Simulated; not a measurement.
# SrHgN: one candidate of a structure search, part 2 of 2

The task: take a trial cell of SrHgN to zero force and stress.

DFT PBE, scalar-relativistic, plane waves, PAW.

## Step 4: Relaxation on the finer mesh

The end of the coarse run is made exact in the group found at a tolerance of 0.06 Å and reduced to its primitive cell.

File input.yaml:

```yaml
crystal:
  lattice:
    - [4.2085449668, 0.0, 0.0]
    - [-2.1042724834, 3.6447068542, 0.0]
    - [0.0, 0.0, 4.1784744267]
  atoms:
    - { symbol: Sr, position: [0.3333333333, 0.6666666667, 0.0] }
    - { symbol: Hg, position: [0.0, 0.0, 0.5] }
    - { symbol: "N", position: [0.6666666667, 0.3333333333, 0.5] }
basis:
  ecutwfc: 420
kpoints:
  mp_grid: { grid: [12, 12, 12] }
hamiltonian:
  xc: pbe
scf:
  occupations: { method: gaussian, width: 0.1 }
output:
  forces: true
  stress: true
  eigenvalues: true
  write_density: true
  write_potential: true
  elf: true
  volumetric_format: npy
relax:
  adjacent_minimum: "off"
  f_tol: 0.01
  max_steps: 80
  cell: { stress_tol: 0.05 }
```

The run is started by

```
$ dft run input.yaml --threads 1 --pin off --max-ram 2560MiB --backend cpu --events-out ev --progress --plain --runs-dir out
```

Output, cut to the lines that bear on the results:

```text
Warning: RAYON_NUM_THREADS=1 ignored (pool sized by the plan → 1); use --threads N
[...]
Pseudopotentials: kind: paw
Pseudopotential: Sr, paw, valence charge 10, recommended cutoff 420 eV (normal), Sr.paw
Pseudopotential: Hg, paw, valence charge 20, recommended cutoff 420 eV (normal), Hg.paw
Pseudopotential: N, paw, valence charge 5, recommended cutoff 420 eV (normal), N.paw
Functional definition: PBE
[...]
Crystal: 3 atoms, lattice volume = 64.093 Å³
Basis set: ecut = 420 eV, 1219 PW (Γ), exchange–correlation on 60×60×60 points (8 copies of the dense FFT grid, shifted against one another)
Bands: 22, of which v1, the nominal top of the filled ones, is band 18 counted from 1 (17 counted from 0)
Symmetry: 12 space group operations
Space group: P-6m2 (ITA 187), of the structure as read, at distance tolerance 4.0e-5 Å
k-points: 133 of 1728 (time reversal used)
[...]
  atom   2  Hg     0.00000000     0.00000000     0.00000000
  atom   3  N      0.00000000    -0.00000000     0.00000000
[...]
--- Stress (GPa, compression-positive) ---
       -0.021060       0.000000       0.000000
        0.000000      -0.021060       0.000000
        0.000000       0.000000      -0.012923
  P = ⅓ Tr σ = -0.0183 GPa (-0.183 kbar)
--- Band table (eV; the first three rows and the last of 133) ---
[... band rows left out ...]
[...]
--- Relaxed structure (3 steps of the walk, 3 accepted, 1 SCFs on fresh bases) ---
  F+E_penalty+E_count = -17740.73218215 eV   max|allowed force component| = 1.261e-16 eV/Å   (the final SCF, on the basis selected at the relaxed cell)
  cell:  # Å, volume = 63.9131 Å³
    - [4.190842582234322, 0.0, 0.0]
    - [-2.095421291117161, 3.6293761394764985, 0.0]
    - [0.0, 0.0, 4.202002453887946]
  atoms:
    - { symbol: Sr, position: [0.33333333333333326, 0.6666666666666665, 0.0] }
    - { symbol: Hg, position: [-5.110000330528498e-34, -4.931904503336385e-34, 0.49999999999999994] }
    - { symbol: N, position: [0.6666666666666666, 0.33333333333333326, 0.49999999999999994] }
```

Run time: 75 s. Hardware: 1 thread of Arm Neoverse V2, shared host; peak memory 0.48 GiB.

Step by step:

```csv
step,energy from step 1 (eV/cell),largest force component (eV/Å),pressure (GPa),volume (Å³)
1,0.0000,0.0000,-0.23,64.09
2,-0.0011,0.0000,0.01,63.88
3,-0.0010,0.0000,-0.02,63.91
4,-0.0009,0.0000,-0.02,63.91
```

Step 1 is the start. Step 4 repeats the geometry before it on a plane-wave basis chosen anew for that cell, so its energy need not be comparable with the rows above.

|  | before | after | change |
| --- | --- | --- | --- |
| a (Å) | 4.209 | 4.191 | -0.4 % |
| b (Å) | 4.209 | 4.191 | -0.4 % |
| c (Å) | 4.178 | 4.202 | +0.6 % |
| volume (Å³/atom) | 21.36 | 21.30 | -0.3 % |
| shortest distance (Å) | 2.430 | 2.420 | -0.4 % |
| space group (0.01 Å) | P-6m2 | P-6m2 | same |

Forces and stress were held to the start's 12 operations: a distortion of lower symmetry was not tested.

Density in a lattice plane of the grid's cell (edges 4.19 and 4.19 Å, at 0.500 of the third edge), which holds Hg and N.

Ten even steps from '0' (0.04 e/Å³) to '9' (17.47 e/Å³):
```
864210000000000000013578
542100000000000000013466
311000000000000000012333
100000000000000000001111
000000000000000000000000
000000000000000000000000
000000000000000000000000
000000000000000000000000
000000000000000000000000
000000000000000000000000
000000000000000011110000
000000000000000111110000
000000000000001111110000
000000000000011111100000
000000000000011111000000
111110000000001100000000
333321000000000000000011
566431000000000000000124
887531000000000000001246
986420000000000000002468
```
Columns run along the first of these edges and rows up along the second, over one cell in 24 and 20 even steps from the bottom left corner. Atoms in the plane (fractional): Hg at (1.00, 1.00), N at (0.67, 0.33).

ELF in the same plane.

Ten even steps from '0' (0.04) to '9' (0.79):
```
876554322111111223455678
765544321111112334456677
655443321000112344455666
444433210000123444445555
333332100000123333333333
222211000000112222222222
221100000000112222222222
211000000000112344555443
311000000001134578888764
311111111112357899999875
311122221123579988899975
222333322235799744689974
223343322247997302689853
233444322358985214898632
344544322369987568986322
455554322369999899853223
666655322368999997532345
777665322357888763223456
887665322235555422234567
997654322223332222345679
```
Columns run along the first of these edges and rows up along the second, over one cell in 24 and 20 even steps from the bottom left corner. Atoms in the plane (fractional): Hg at (1.00, 1.00), N at (0.67, 0.33).

Both are smooth fields of the valence electrons: close to the nuclei they are not physical.

Maxima of ELF outside the ion cores: 0.87 beside N, off the lines to its neighbours, 0.8 Å from N; 0.79 in the shell around N, 0.7 Å from N.

## Step 5: Changed: mp_grid.grid [8, 8, 8], occupations.method cold

Edit input.yaml of step 4 so:

```diff
@@ -12,3 +12,3 @@
 kpoints:
-  mp_grid: { grid: [12, 12, 12] }
+  mp_grid: { grid: [8, 8, 8] }
 hamiltonian:
@@ -16,11 +16,7 @@
 scf:
-  occupations: { method: gaussian, width: 0.1 }
+  occupations: { method: cold, width: 0.1 }
 output:
   forces: true
+  eigenvalues: true
   stress: true
-  eigenvalues: true
-  write_density: true
-  write_potential: true
-  elf: true
-  volumetric_format: npy
 relax:
```

The run is started by

```
$ dft run input.yaml --threads 1 --pin off --max-ram 2560MiB --backend cpu --events-out ev --progress --plain --runs-dir out
```

Output, cut to the lines that bear on the results:

```text
Warning: RAYON_NUM_THREADS=1 ignored (pool sized by the plan → 1); use --threads N
[...]
[... 5 set-up lines as earlier in the session ...]
[...]
Crystal: 3 atoms, lattice volume = 64.093 Å³
Basis set: ecut = 420 eV, 1219 PW (Γ), exchange–correlation on 60×60×60 points (8 copies of the dense FFT grid, shifted against one another)
Bands: 22, of which v1, the nominal top of the filled ones, is band 18 counted from 1 (17 counted from 0)
[... 2 set-up lines as earlier in the session ...]
k-points: 50 of 512 (time reversal used)
[...]
  atom   2  Hg    -0.00000000     0.00000000     0.00000000
  atom   3  N      0.00000000    -0.00000000     0.00000000
[...]
--- Stress (GPa, compression-positive) ---
       -0.019844       0.000000       0.000000
        0.000000      -0.019844       0.000000
        0.000000       0.000000      -0.008487
  P = ⅓ Tr σ = -0.0161 GPa (-0.161 kbar)
--- Band table (eV; the first three rows and the last of 50) ---
[... band rows left out ...]
[...]
--- Relaxed structure (3 steps of the walk, 3 accepted, 1 SCFs on fresh bases) ---
  F+E_penalty+E_count = -17740.73127772 eV   max|allowed force component| = 1.542e-16 eV/Å   (the final SCF, on the basis selected at the relaxed cell)
  cell:  # Å, volume = 63.8230 Å³
    - [4.181947125562907, 0.0, 0.0]
    - [-2.0909735627814534, 3.621672448020789, 0.0]
    - [0.0, 0.0, 4.213951338303233]
  atoms:
    - { symbol: Sr, position: [0.3333333333333333, 0.6666666666666666, 0.0] }
    - { symbol: Hg, position: [4.824730288199737e-35, -1.882490334978843e-34, 0.5] }
    - { symbol: N, position: [0.6666666666666666, 0.3333333333333333, 0.5] }
```

Wall time 26 s (1 thread of Arm Neoverse V2, shared host); peak memory 0.38 GiB.

| run | ending | energy change | pressure (GPa) | gap (eV) | force (eV/Å) | cycles | time |
| --- | --- | --- | --- | --- | --- | --- | --- |
| step 4 | converged | 0 | 0.0 | 0.00 | 0.00 | - | 75 s |
| variant | converged | -1.9 meV/atom (σ→0) | 0.0 | 0.00 | 0.00 | 24 | 26 s |

Changing the k-point mesh and smearing moves the energy by -1.9 meV/atom (σ→0 values), and the final volume goes from 63.91 to 63.82 Å³. More than one kind of setting changed, and this run alone doesn't tell their shares apart.

## Step 6: Results

This closing draws on all 2 parts. Changes of volume or cell count from the first structure of part 1.

```
                                                              quantity                                                                       value
                                symmetry at the end (tolerance 0.05 Å)                                                 space group P-6m2 (No. 187)
                                                     conventional cell  a = 4.191 Å, b = 4.191 Å, c = 4.202 Å, α = 90.00°, β = 90.00°, γ = 120.00°
                                                                volume                                                               21.30 Å³/atom
energy over the elements (uncorrected; H, N, O, F and Cl as molecules)                                                               +0.32 eV/atom
                                                       gap on the mesh                                                                none (metal)
```

What this shows: The space group P-6m2 (No. 187) is kept, and the volume per atom shrinks by 12.3 % from the first guess. With a positive formation energy it can't be a ground state. No finished test with a distortion of lower symmetry is shown, so the end may be a saddle point. The runs treat Hg without spin-orbit coupling. The final runs have no spin polarisation, so no magnetic state was tried and one may lie lower.
